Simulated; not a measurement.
# Al2O3: a test of stability by relaxation, part 2 of 4

Aim: for Al2O3, relax the cell and disturb the structure and relax it again.

DFT r2SCAN, scalar-relativistic, plane waves, PAW. The steps go on from the part before.

### Step 3. Relaxing cell and atoms

Input file input.yaml:

```yaml
crystal:
  lattice:
    - [4.4334771845, -2.8698963189, 0.0]
    - [4.4334771845, 2.8698963189, 0.0]
    - [-2.1885524425, 0.0, 4.657856567]
  atoms:
    - { symbol: Al, position: [0.072749, 0.257976, 0.581043] }
    - { symbol: Al, position: [0.927251, 0.742024, 0.418957] }
    - { symbol: Al, position: [0.257976, 0.072749, 0.081043] }
    - { symbol: Al, position: [0.742024, 0.927251, 0.918957] }
    - { symbol: O, position: [0.180622, 0.392686, 0.354953] }
    - { symbol: O, position: [0.042642, 0.957358, 0.25] }
    - { symbol: O, position: [0.607314, 0.819378, 0.145047] }
    - { symbol: O, position: [0.819378, 0.607314, 0.645047] }
    - { symbol: O, position: [0.957358, 0.042642, 0.75] }
    - { symbol: O, position: [0.392686, 0.180622, 0.854953] }
basis:
  ecutwfc: 500
kpoints:
  mp_grid: { grid: [6, 6, 6] }
hamiltonian:
  xc: r2scan
scf:
  occupations: { method: gaussian, width: 0.02 }
output:
  forces: true
  stress: true
  eigenvalues: true
  write_density: true
  write_potential: true
  elf: true
  volumetric_format: npy
relax:
  adjacent_minimum: "off"
  f_tol: 0.005
  max_steps: 80
  cell: { stress_tol: 0.05 }
```

Run with:

```sh
$ dft run input.yaml --threads 2 --pin off --max-ram 5120MiB --backend cpu --events-out ev --progress --plain --runs-dir out
```

Output:

```text
Warning: RAYON_NUM_THREADS=2 ignored (pool sized by the plan → 2); use --threads N
Engine: dft, x86_64-unknown-linux-gnu
Pseudopotentials: kind: paw
Pseudopotential: Al, paw, valence charge 3, recommended cutoff 500 eV (meta_gga), Al.paw
Pseudopotential: O, paw, valence charge 6, recommended cutoff 500 eV (meta_gga), O.paw
Functional definition: r2SCAN
  parameter k0 = 0.174
  parameter k1 = 0.065
  parameter a1 = 4.9479
  exchange = r2scan_x(k0 = k0, k1 = k1, a1 = a1)
  correlation = r2scan_c
Crystal: 10 atoms, lattice volume = 118.530 Å³
Basis set: ecut = 500 eV, 3023 PW (Γ), exchange–correlation on 160×160×160 points (64 copies of the dense FFT grid, shifted against one another)
Bands: 34, of which v1, the nominal top of the filled ones, is band 24 counted from 1 (23 counted from 0)
Symmetry: 4 space group operations
Space group: C2/c (ITA 15), of the structure as read, at distance tolerance 4.9e-5 Å
k-points: 68 of 216
Non-local potential: Al, projectors of the file, l = 0: 2, l = 1: 2, l = 2: 1
Non-local potential: O, projectors of the file, l = 0: 2, l = 1: 2, l = 2: 1
PAW form: soft (Blöchl's): semilocal exchange-correlation on the pseudo side does not see the compensation charge
PAW frozen core: Al, regenerated for the run's functional (the file was generated under x = pbe(κ = 0.804, μ = 0.2195149727645171), c = pbe(β = 0.06672455060314922))
PAW frozen core: O, regenerated for the run's functional (the file was generated under x = pbe(κ = 0.804, μ = 0.2195149727645171), c = pbe(β = 0.06672455060314922))
PAW one-centre angular grid: Al, 302 points (default); XC on 160 Gauss nodes
PAW one-centre angular grid: O, 302 points (default); XC on 160 Gauss nodes
Initial density: superposition of atomic densities (neutral atoms: chi_scale 0, normalization atom), corrected by the library's trained network
Initial wavefunctions: pseudopotential atomic-orbital guess
Functional: x = r2scan, c = r2scan; τ floored in thin density (d = 2e-4 eV/Å³)
SCF iter   1: F=—  HF=-5588.763120 eV  |F-HF|=—  |Δ(HF+E_count)|=         —  Δρ=7.72e-3  dr2=7.31e-2  dr2_τ=6.09e-1  ethr=1.77e-3  ⟨swp⟩=7.0  Hψ=11980  notcnv=0  defer=19
preconditioner: auto → Resta (q_TF=auto, 2.347 Å⁻¹)  ε∞=2.9  [insulator: Δε(μ)=5.300 eV  Ē_g=17.111 eV  σ=0.020 eV  W_gap=1.00  n_scr=20 (ndim 8)  ℏωp=23.6 eV  f_vac=0.097  D(μ)=0.00/eV (n_scr^D=0)  ε∞_Penn≈2.9]
SCF iter   2: F=—  HF=-5589.173375 eV  |F-HF|=—  |Δ(HF+E_count)|=   4.10e-1  Δρ=4.81e-3  dr2=1.70e-2  dr2_τ=1.81e-3  ethr=1.52e-4  ⟨swp⟩=3.0  Hψ=5252  notcnv=0  defer=298
SCF iter   3: F=—  HF=-5589.173148 eV  |F-HF|=—  |Δ(HF+E_count)|=   2.27e-4  Δρ=1.01e-3  dr2=9.51e-4  dr2_τ=1.55e-4  ethr=3.55e-5  ⟨swp⟩=3.0  Hψ=3620  notcnv=0  defer=298
SCF iter   4: F=—  HF=-5589.173112 eV  |F-HF|=—  |Δ(HF+E_count)|=   3.60e-5  Δρ=1.72e-4  dr2=2.56e-5  dr2_τ=3.20e-6  ethr=1.98e-6  ⟨swp⟩=2.3  Hψ=3617  notcnv=0  defer=298
SCF iter   5: F=—  HF=-5589.173121 eV  |F-HF|=—  |Δ(HF+E_count)|=   9.70e-6  Δρ=5.01e-5  dr2=3.01e-6  dr2_τ=2.55e-7  ethr=5.34e-8  ⟨swp⟩=2.0  Hψ=3233  notcnv=0  defer=298
SCF iter   6: F=—  HF=-5589.173121 eV  |F-HF|=—  |Δ(HF+E_count)|=   1.36e-7  Δρ=2.60e-5  dr2=6.34e-7  dr2_τ=7.22e-8  ethr=6.27e-9  ⟨swp⟩=2.0  Hψ=3642  notcnv=0  defer=298
SCF iter   7: F=-5589.173121 eV  HF=-5589.173121 eV  |F-HF|=3.08e-8  |Δ(HF+E_count)|=   7.09e-8  Δρ=8.72e-6  dr2=9.72e-8  dr2_τ=4.69e-9  ethr=2.08e-10  ⟨swp⟩=14.8  Hψ=18185  notcnv=0
SCF 1 converged in 7 iterations: F = -5589.173121 eV  dr2 = 9.72e-8
relax step   1: F+E_penalty+E_count = -5589.17312132 eV  Δ(F+E_penalty+E_count) = +0.000e0 eV  max|allowed force component| = 1.783e-1 eV/Å  Δτ_max = 0.0000 Å  P = -4.563 GPa  Ω = 118.530 Å³  (7 SCF iters, dr2 threshold 1.00e-7 eV, accepted)
Crystal: 10 atoms, lattice volume = 117.100 Å³
Basis set: ecut = 500 eV, 2987 PW (Γ), exchange–correlation on 160×160×160 points (64 copies of the dense FFT grid, shifted against one another)
Initial density: handed on by an earlier stage of this run
Initial wavefunctions: those handed on with the density
iter 1 solved again at ethr=1.13e-5 eV; its pass at ethr=3.10e-3 eV (dr2=5.45e-3 eV) is discarded
SCF iter   1: F=—  HF=-5589.206923 eV  |F-HF|=—  |Δ(HF+E_count)|=         —  Δρ=2.22e-3  dr2=5.54e-3  dr2_τ=1.57e-2  ethr=1.13e-5  ⟨swp⟩=3.2  Hψ=10305  notcnv=0  defer=1
preconditioner: auto → Resta (q_TF=auto, 2.351 Å⁻¹)  ε∞=2.9  [insulator: Δε(μ)=5.362 eV  Ē_g=17.137 eV  σ=0.020 eV  W_gap=1.00  n_scr=20 (ndim 8)  ℏωp=23.8 eV  f_vac=0.093  D(μ)=0.00/eV (n_scr^D=0)  ε∞_Penn≈2.9]
SCF iter   2: F=—  HF=-5589.207295 eV  |F-HF|=—  |Δ(HF+E_count)|=   3.72e-4  Δρ=7.66e-4  dr2=6.12e-4  dr2_τ=1.16e-4  ethr=1.13e-5  ⟨swp⟩=2.1  Hψ=4522  notcnv=0
SCF iter   3: F=—  HF=-5589.207266 eV  |F-HF|=—  |Δ(HF+E_count)|=   2.98e-5  Δρ=3.32e-4  dr2=1.38e-4  dr2_τ=8.17e-6  ethr=1.28e-6  ⟨swp⟩=1.0  Hψ=2312  notcnv=0
SCF iter   4: F=—  HF=-5589.207267 eV  |F-HF|=—  |Δ(HF+E_count)|=   1.16e-6  Δρ=6.61e-5  dr2=5.51e-6  dr2_τ=3.10e-7  ethr=2.87e-7  ⟨swp⟩=2.1  Hψ=3884  notcnv=0
SCF iter   5: F=—  HF=-5589.207269 eV  |F-HF|=—  |Δ(HF+E_count)|=   2.40e-6  Δρ=4.05e-5  dr2=1.40e-6  dr2_τ=2.12e-7  ethr=2.08e-9  ⟨swp⟩=13.2  Hψ=19831  notcnv=0
SCF iter   6: F=-5589.207269 eV  HF=-5589.207269 eV  |F-HF|=2.22e-8  |Δ(HF+E_count)|=   1.74e-7  Δρ=1.13e-5  dr2=1.03e-7  dr2_τ=1.50e-8  ethr=2.08e-9  ⟨swp⟩=10.0  Hψ=16850  notcnv=0
SCF 2 converged in 6 iterations: F = -5589.207269 eV  dr2 = 1.03e-7
relax step   2: F+E_penalty+E_count = -5589.20726889 eV  Δ(F+E_penalty+E_count) = -3.415e-2 eV  max|allowed force component| = 1.097e-1 eV/Å  Δτ_max = 0.0075 Å  P = -2.670 GPa  Ω = 117.100 Å³  energy of the carried Pulay correction = +5.376e-4 eV  (6 SCF iters, dr2 threshold 1.00e-6 eV, accepted)
Crystal: 10 atoms, lattice volume = 115.221 Å³
Basis set: ecut = 500 eV, 2925 PW (Γ), exchange–correlation on 160×160×160 points (64 copies of the dense FFT grid, shifted against one another)
iter 1 solved again at ethr=2.27e-5 eV; its pass at ethr=3.10e-3 eV (dr2=1.09e-2 eV) is discarded
SCF iter   1: F=—  HF=-5589.227547 eV  |F-HF|=—  |Δ(HF+E_count)|=         —  Δρ=3.26e-3  dr2=1.16e-2  dr2_τ=4.33e-2  ethr=2.27e-5  ⟨swp⟩=3.8  Hψ=11041  notcnv=0
preconditioner: auto → Resta (q_TF=auto, 2.358 Å⁻¹)  ε∞=2.9  [insulator: Δε(μ)=5.483 eV  Ē_g=17.316 eV  σ=0.020 eV  W_gap=1.00  n_scr=20 (ndim 8)  ℏωp=24.0 eV  f_vac=0.090  D(μ)=0.00/eV (n_scr^D=0)  ε∞_Penn≈2.9]
SCF iter   2: F=—  HF=-5589.225894 eV  |F-HF|=—  |Δ(HF+E_count)|=   1.65e-3  Δρ=1.18e-3  dr2=1.50e-3  dr2_τ=2.26e-4  ethr=2.27e-5  ⟨swp⟩=2.4  Hψ=4545  notcnv=0
SCF iter   3: F=—  HF=-5589.225729 eV  |F-HF|=—  |Δ(HF+E_count)|=   1.65e-4  Δρ=4.83e-4  dr2=2.96e-4  dr2_τ=2.06e-5  ethr=3.13e-6  ⟨swp⟩=2.0  Hψ=3369  notcnv=0
SCF iter   4: F=—  HF=-5589.225734 eV  |F-HF|=—  |Δ(HF+E_count)|=   4.76e-6  Δρ=1.12e-4  dr2=1.24e-5  dr2_τ=7.87e-7  ethr=6.16e-7  ⟨swp⟩=2.9  Hψ=3884  notcnv=0
SCF iter   5: F=—  HF=-5589.225740 eV  |F-HF|=—  |Δ(HF+E_count)|=   6.20e-6  Δρ=6.51e-5  dr2=3.51e-6  dr2_τ=5.37e-7  ethr=2.59e-8  ⟨swp⟩=2.0  Hψ=3512  notcnv=0
SCF iter   6: F=-5589.225740 eV  HF=-5589.225740 eV  |F-HF|=9.13e-9  |Δ(HF+E_count)|=   6.63e-7  Δρ=1.58e-5  dr2=1.97e-7  dr2_τ=2.09e-8  ethr=2.08e-9  ⟨swp⟩=12.6  Hψ=19383  notcnv=0
SCF 3 converged in 6 iterations: F = -5589.225740 eV  dr2 = 1.97e-7
relax step   3: F+E_penalty+E_count = -5589.22573969 eV  Δ(F+E_penalty+E_count) = -1.847e-2 eV  max|allowed force component| = 2.090e-2 eV/Å  Δτ_max = 0.0132 Å  P = +0.164 GPa  Ω = 115.221 Å³  energy of the carried Pulay correction = +1.255e-3 eV  (6 SCF iters, dr2 threshold 1.00e-6 eV, accepted)
[... 11 lines left out ...]
relax step   4: F+E_penalty+E_count = -5589.22597530 eV  Δ(F+E_penalty+E_count) = -2.356e-4 eV  max|allowed force component| = 5.604e-2 eV/Å  Δτ_max = 0.0115 Å  P = +0.134 GPa  Ω = 115.426 Å³  energy of the carried Pulay correction = +1.176e-3 eV  (6 SCF iters, dr2 threshold 1.49e-7 eV, accepted)
[... 9 lines left out ...]
relax step   5: F+E_penalty+E_count = -5589.22648840 eV  Δ(F+E_penalty+E_count) = -5.131e-4 eV  max|allowed force component| = 1.506e-2 eV/Å  Δτ_max = 0.0030 Å  P = +0.027 GPa  Ω = 115.503 Å³  energy of the carried Pulay correction = +1.146e-3 eV  (4 SCF iters, dr2 threshold 4.12e-7 eV, accepted)
[... 12 lines left out ...]
relax step   6: F+E_penalty+E_count = -5589.22654087 eV  Δ(F+E_penalty+E_count) = -5.246e-5 eV  max|allowed force component| = 1.407e-2 eV/Å  Δτ_max = 0.0039 Å  P = +0.004 GPa  Ω = 115.598 Å³  energy of the carried Pulay correction = +1.110e-3 eV  (7 SCF iters, dr2 threshold 1.42e-8 eV, accepted)
[... 9 lines left out ...]
relax step   7: F+E_penalty+E_count = -5589.22655657 eV  Δ(F+E_penalty+E_count) = -1.571e-5 eV  max|allowed force component| = 2.105e-3 eV/Å  Δτ_max = 0.0009 Å  P = -0.000 GPa  Ω = 115.604 Å³  energy of the carried Pulay correction = +1.107e-3 eV  (5 SCF iters, dr2 threshold 1.24e-8 eV, accepted)
Initial wavefunctions: pseudopotential atomic-orbital guess (no wavefunctions were taken with the density)
iter 1 solved again at ethr=1.55e-7 eV; its pass at ethr=3.10e-3 eV (dr2=7.44e-5 eV) is discarded
SCF iter   1: F=—  HF=-5589.225356 eV  |F-HF|=—  |Δ(HF+E_count)|=         —  Δρ=7.51e-5  dr2=6.16e-7  dr2_τ=2.58e-6  ethr=1.55e-7  ⟨swp⟩=3.5  Hψ=18973  notcnv=0
preconditioner: auto → Resta (q_TF=auto, 2.357 Å⁻¹)  ε∞=2.9  [insulator: Δε(μ)=5.438 eV  Ē_g=17.261 eV  σ=0.020 eV  W_gap=1.00  n_scr=20 (ndim 8)  ℏωp=23.9 eV  f_vac=0.098  D(μ)=0.00/eV (n_scr^D=0)  ε∞_Penn≈2.9]
SCF iter   2: F=—  HF=-5589.225358 eV  |F-HF|=—  |Δ(HF+E_count)|=   1.56e-6  Δρ=3.87e-5  dr2=1.66e-7  dr2_τ=2.25e-7  ethr=1.28e-9  ⟨swp⟩=2.6  Hψ=3782  notcnv=0
SCF iter   3: F=—  HF=-5589.225358 eV  |F-HF|=—  |Δ(HF+E_count)|=   4.31e-7  Δρ=3.94e-6  dr2=8.92e-9  dr2_τ=2.49e-9  ethr=3.46e-10  ⟨swp⟩=2.0  Hψ=3926  notcnv=0
SCF iter   4: F=—  HF=-5589.225358 eV  |F-HF|=—  |Δ(HF+E_count)|=  9.19e-10  Δρ=5.33e-7  dr2=1.28e-10  dr2_τ=4.00e-11  ethr=1.86e-11  ⟨swp⟩=2.0  Hψ=3541  notcnv=0
SCF iter   5: F=-5589.225358 eV  HF=-5589.225358 eV  |F-HF|=2.73e-12  |Δ(HF+E_count)|=  2.40e-10  Δρ=1.11e-7  dr2=1.00e-11  dr2_τ=2.15e-12  ethr=1.00e-12  ⟨swp⟩=6.9  Hψ=10881  notcnv=0
SCF 8 converged in 5 iterations: F = -5589.225358 eV  dr2 = 1.00e-11
relax step   8: F+E_penalty+E_count = -5589.22535820 eV  Δ(F+E_penalty+E_count) = +1.198e-3 eV  max|allowed force component| = 1.994e-3 eV/Å  Δτ_max = 0.0000 Å  P = +0.015 GPa  Ω = 115.604 Å³  stress off target by 2.05e-2 GPa  SCF on the basis re-selected at this cell (its energy is not comparable with the rows above)  (5 SCF iters)
basis re-selected at this cell: Δ(F+E_penalty+E_count) = +1.198e-3 eV, ΔP = +0.015 GPa vs the last step (what re-selecting the basis moved, of the pressure what is left beyond the Pulay correction that the steps carried, after the strain that the cell walked since its last selection, with what the two solves' SCF thresholds leave and, on support functions, any second-order correction that the steps lacked; it is no measure of the basis error at this ecutwfc). This SCF's stress stands 2.05e-2 GPa from its target on what of the cell is left free (relax.cell.stress_tol is 5.00e-2 GPa) and its largest allowed force component is 1.99e-3 eV/Å (relax.f_tol is 5.00e-3 eV/Å): within both
SCF converged after 5 iterations
Free energy (F): -5589.225358 eV
Harris-Foulkes:  -5589.225358 eV  (|F-HF|=2.73e-12)
Internal energy: -5589.225358 eV  (E = F + TS)
E sigma→0 (E₀):  -5589.225358 eV
Fermi energy:    6.115116 eV
--- Per-component energies (eV) ---
  E_band       = -150.194499
  E_kinetic    = 1185.274380
  E_local      = -2768.517290  (includes V_loc(G=0)·N_el)
  E_nonlocal   = 320.217801
  E_hartree    = 1040.400870
  E_xc         = -597.695499
  E_vxc        = -775.281574  (∫ρ·V_xc dr)
  E_paw        = -2857.062339  (= ΣΔE_a)
  E_vpaw       = -241.114733  (= ΣTr[D̂ρ^β])
  E_aug_tail   = 0.006368  (compensation charges beyond the density's cutoff)
  E_vtau       = 48.418775  (kinetic-family band-sum trace: ∫τ·v_τ [+ j·A + Jᵃ·Aᵃ] dr)
  E_ewald      = -1911.417571
  E_core_change = -0.432078  (= ΣΔE_core)
  E_smearing   = -0.000000  (= −TS)
  E_closure    = -0.000000  (closes the sum)
  Σ components = -5589.225358   (vs F -5589.225358, Δ=0.00e0)
--- Forces (eV/Å), atoms counted from 1 ---
  atom   1  Al     0.00199423     0.00147755     0.00135670
  atom   2  Al    -0.00199423    -0.00147755    -0.00135670
  atom   3  Al     0.00199423    -0.00147755     0.00135670
  atom   4  Al    -0.00199423     0.00147755    -0.00135670
  atom   5  O      0.00032483     0.00003989     0.00002518
  atom   6  O     -0.00000000     0.00000291     0.00000000
  atom   7  O     -0.00032483     0.00003989    -0.00002518
  atom   8  O     -0.00032483    -0.00003989    -0.00002518
  atom   9  O      0.00000000    -0.00000291    -0.00000000
  atom  10  O      0.00032483    -0.00003989     0.00002518
  max |Σ_I F_I| component: 1.73e-18 eV/Å
--- Stress (GPa, compression-positive) ---
        0.005796       0.000000       0.004536
        0.000000       0.020520      -0.000000
        0.004571      -0.000000       0.018600
  P = ⅓ Tr σ = 0.0150 GPa (0.150 kbar)
--- Band table (eV; the first three rows and the last of 68) ---
  k-point 0: bands = ["-16.2584", "-14.7481", "-14.5198", "-14.3865", "-14.0456", "-13.6495", "-3.1291", "-2.8983", "-1.6816", "-1.2730", "-0.8041", "-0.4376", "0.4230", "0.5741", "0.6020", "1.4499", "1.7445", "1.9624", "2.3456", "2.4235", "2.7387", "2.7582", "3.2980", "3.3959", "8.8343", "12.6765", "13.5825", "13.9052", "13.9722", "14.2924", "14.4216", "14.9381", "16.0942", "16.4538"]
  k-point 1: bands = ["-16.1761", "-14.8854", "-14.5226", "-14.3910", "-14.0030", "-13.6635", "-2.9319", "-2.8800", "-1.7287", "-1.2553", "-0.6907", "-0.5128", "0.3072", "0.6727", "0.9686", "1.3886", "1.5088", "1.7722", "2.0966", "2.5225", "2.7335", "2.7544", "3.2374", "3.3341", "9.2530", "12.6498", "13.1848", "13.6707", "13.9658", "14.0490", "14.9271", "15.4696", "15.9283", "16.7525"]
  k-point 2: bands = ["-15.9420", "-15.2102", "-14.5144", "-14.4269", "-13.9032", "-13.7104", "-2.8200", "-2.6475", "-1.6045", "-1.0142", "-0.6413", "-0.3970", "-0.0284", "0.6463", "0.8909", "1.3455", "1.5687", "1.6116", "1.7604", "2.4261", "2.7349", "2.8199", "3.1516", "3.1670", "10.2249", "12.2061", "12.6891", "13.0634", "14.3066", "14.3878", "15.3754", "16.0507", "16.1896", "16.2070"]
  k-point 67: bands = ["-15.4011", "-15.4011", "-14.6390", "-14.6390", "-13.9086", "-13.9086", "-1.9312", "-1.9312", "-1.3699", "-1.3699", "-0.5856", "-0.5856", "0.5286", "0.5286", "1.0178", "1.0178", "1.4694", "1.4694", "1.5855", "1.5855", "2.5796", "2.5796", "2.7730", "2.7730", "11.9763", "11.9763", "13.2939", "13.2939", "14.6637", "14.6637", "15.2625", "15.2625", "15.9927", "15.9927"]
--- Relaxed structure (7 steps of the walk, 7 accepted, 1 SCFs on fresh bases) ---
  F+E_penalty+E_count = -5589.22535820 eV   max|allowed force component| = 1.994e-3 eV/Å   (the final SCF, on the basis selected at the relaxed cell)
  cell:  # Å, volume = 115.6042 Å³
    - [4.370567937480071, -2.852562958386693, 0.02609716686911814]
    - [4.370567937480071, 2.852562958386693, 0.02609716686911814]
    - [-2.1300798180757567, 0.0, 4.6235718137691695]
  atoms:
    - { symbol: Al, position: [0.07431654347969785, 0.2560057645764976, 0.5796806222374776] }
    - { symbol: Al, position: [0.9256834565203022, 0.7439942354235024, 0.42031937776252254] }
    - { symbol: Al, position: [0.2560057645764976, 0.07431654347969786, 0.07968062223747757] }
    - { symbol: Al, position: [0.7439942354235024, 0.9256834565203022, 0.9203193777625227] }
    - { symbol: O, position: [0.17657137958334743, 0.39530413360861594, 0.3492592170011287] }
    - { symbol: O, position: [0.04133725143898935, 0.9586627485610104, 0.25] }
    - { symbol: O, position: [0.6046958663913842, 0.8234286204166528, 0.1507407829988713] }
    - { symbol: O, position: [0.8234286204166525, 0.604695866391384, 0.6507407829988714] }
    - { symbol: O, position: [0.9586627485610106, 0.041337251438989475, 0.75] }
    - { symbol: O, position: [0.39530413360861594, 0.17657137958334734, 0.8492592170011286] }
```

Run time: 42 s. Hardware: 2 threads of AMD EPYC 9R45 (Zen 5), shared host; peak memory 0.88 GiB.

The steps of the relaxation:

| step | E - E(step 1) (eV/cell) | largest force component (eV/Å) | pressure (GPa) | volume (Å³) |
| --- | --- | --- | --- | --- |
| 1 | 0.0000 | 0.1783 | -4.56 | 118.53 |
| 2 | -0.0341 | 0.1097 | -2.67 | 117.10 |
| 3 | -0.0526 | 0.0209 | 0.16 | 115.22 |
| 4 | -0.0529 | 0.0560 | 0.13 | 115.43 |
| 5 | -0.0534 | 0.0151 | 0.03 | 115.50 |
| 6 | -0.0534 | 0.0141 | 0.00 | 115.60 |
| 7 | -0.0534 | 0.0021 | 0.00 | 115.60 |
| 8 | -0.0522 | 0.0020 | 0.01 | 115.60 |

Step 1 is the start. Step 8 repeats the geometry before it on a plane-wave basis chosen anew for that cell, so its energy need not be comparable with the rows above.

Lengths and angles in the start's conventional setting:

|  | before | after | change |
| --- | --- | --- | --- |
| a (Å) | 8.867 | 8.741 | -1.4 % |
| b (Å) | 5.740 | 5.705 | -0.6 % |
| c (Å) | 5.146 | 5.091 | -1.1 % |
| β (°) | 115.17 | 114.39 | -0.7 % |
| volume (Å³/atom) | 11.85 | 11.56 | -2.5 % |
| shortest distance (Å) | 1.776 | 1.762 | -0.8 % |
| space group (0.01 Å) | C2/c | C2/c | same |

Forces and stress were held to the start's 4 operations: a distortion of lower symmetry was not tested.

Axes a, b and c in the maps are those of this run's conventional cell (a, b, c = 8.741, 5.705, 5.091 Å).

Density in a lattice plane of the grid's cell (edges 8.74 and 5.09 Å, at 0.091 of the third edge), which holds Al and O.

Values in e/Å³, 6 rows by 12 columns:
```
2.96 1.08 0.15 0.21 0.14 0.02 0.01 0.03 0.09 0.12 0.07 0.45
2.96 0.45 0.07 0.12 0.09 0.03 0.01 0.02 0.14 0.21 0.15 1.08
0.17 0.13 0.07 0.59 1.07 0.19 0.02 0.03 0.07 0.09 0.11 0.18
0.66 0.41 0.42 5.31 3.51 0.12 0.01 0.02 0.16 0.72 0.33 0.16
0.66 0.16 0.33 0.72 0.16 0.02 0.01 0.12 3.51 5.31 0.42 0.41
0.17 0.18 0.11 0.09 0.07 0.03 0.02 0.19 1.07 0.59 0.07 0.13
```
Columns run along the first of these edges and rows up along the second, over one cell in 12 and 6 even steps from the bottom left corner. Atoms in the plane (fractional): Al at (0.17, 0.58), Al at (0.83, 0.92), O at (0.29, 0.35), O at (0.71, 0.15).

ELF in the same plane.

Ten even steps from '0' (0.00) to '9' (0.84):
```
888511244310014554100016
999612454200000000000189
799511331000000013311599
998100000000000245421699
861000145541001344211588
110004999973000121000132
476139989972000001242001
896159759950000037996116
984169999610001699996148
861169973000005995795169
410024210000027998993167
123100012100037999940001
```
Columns run along the first of these edges and rows up along the second, over one cell in 24 and 12 even steps from the bottom left corner. Atoms in the plane (fractional): Al at (0.17, 0.58), Al at (0.83, 0.92), O at (0.29, 0.35), O at (0.71, 0.15).

Both are smooth fields of the valence electrons: close to the nuclei they are not physical.

Outside the cores ELF peaks at 0.86 on the O–Al line, 0.7 Å from O; 0.85 in the shell around O, 0.7 Å from O.

(Continued in part 3 of 4.)
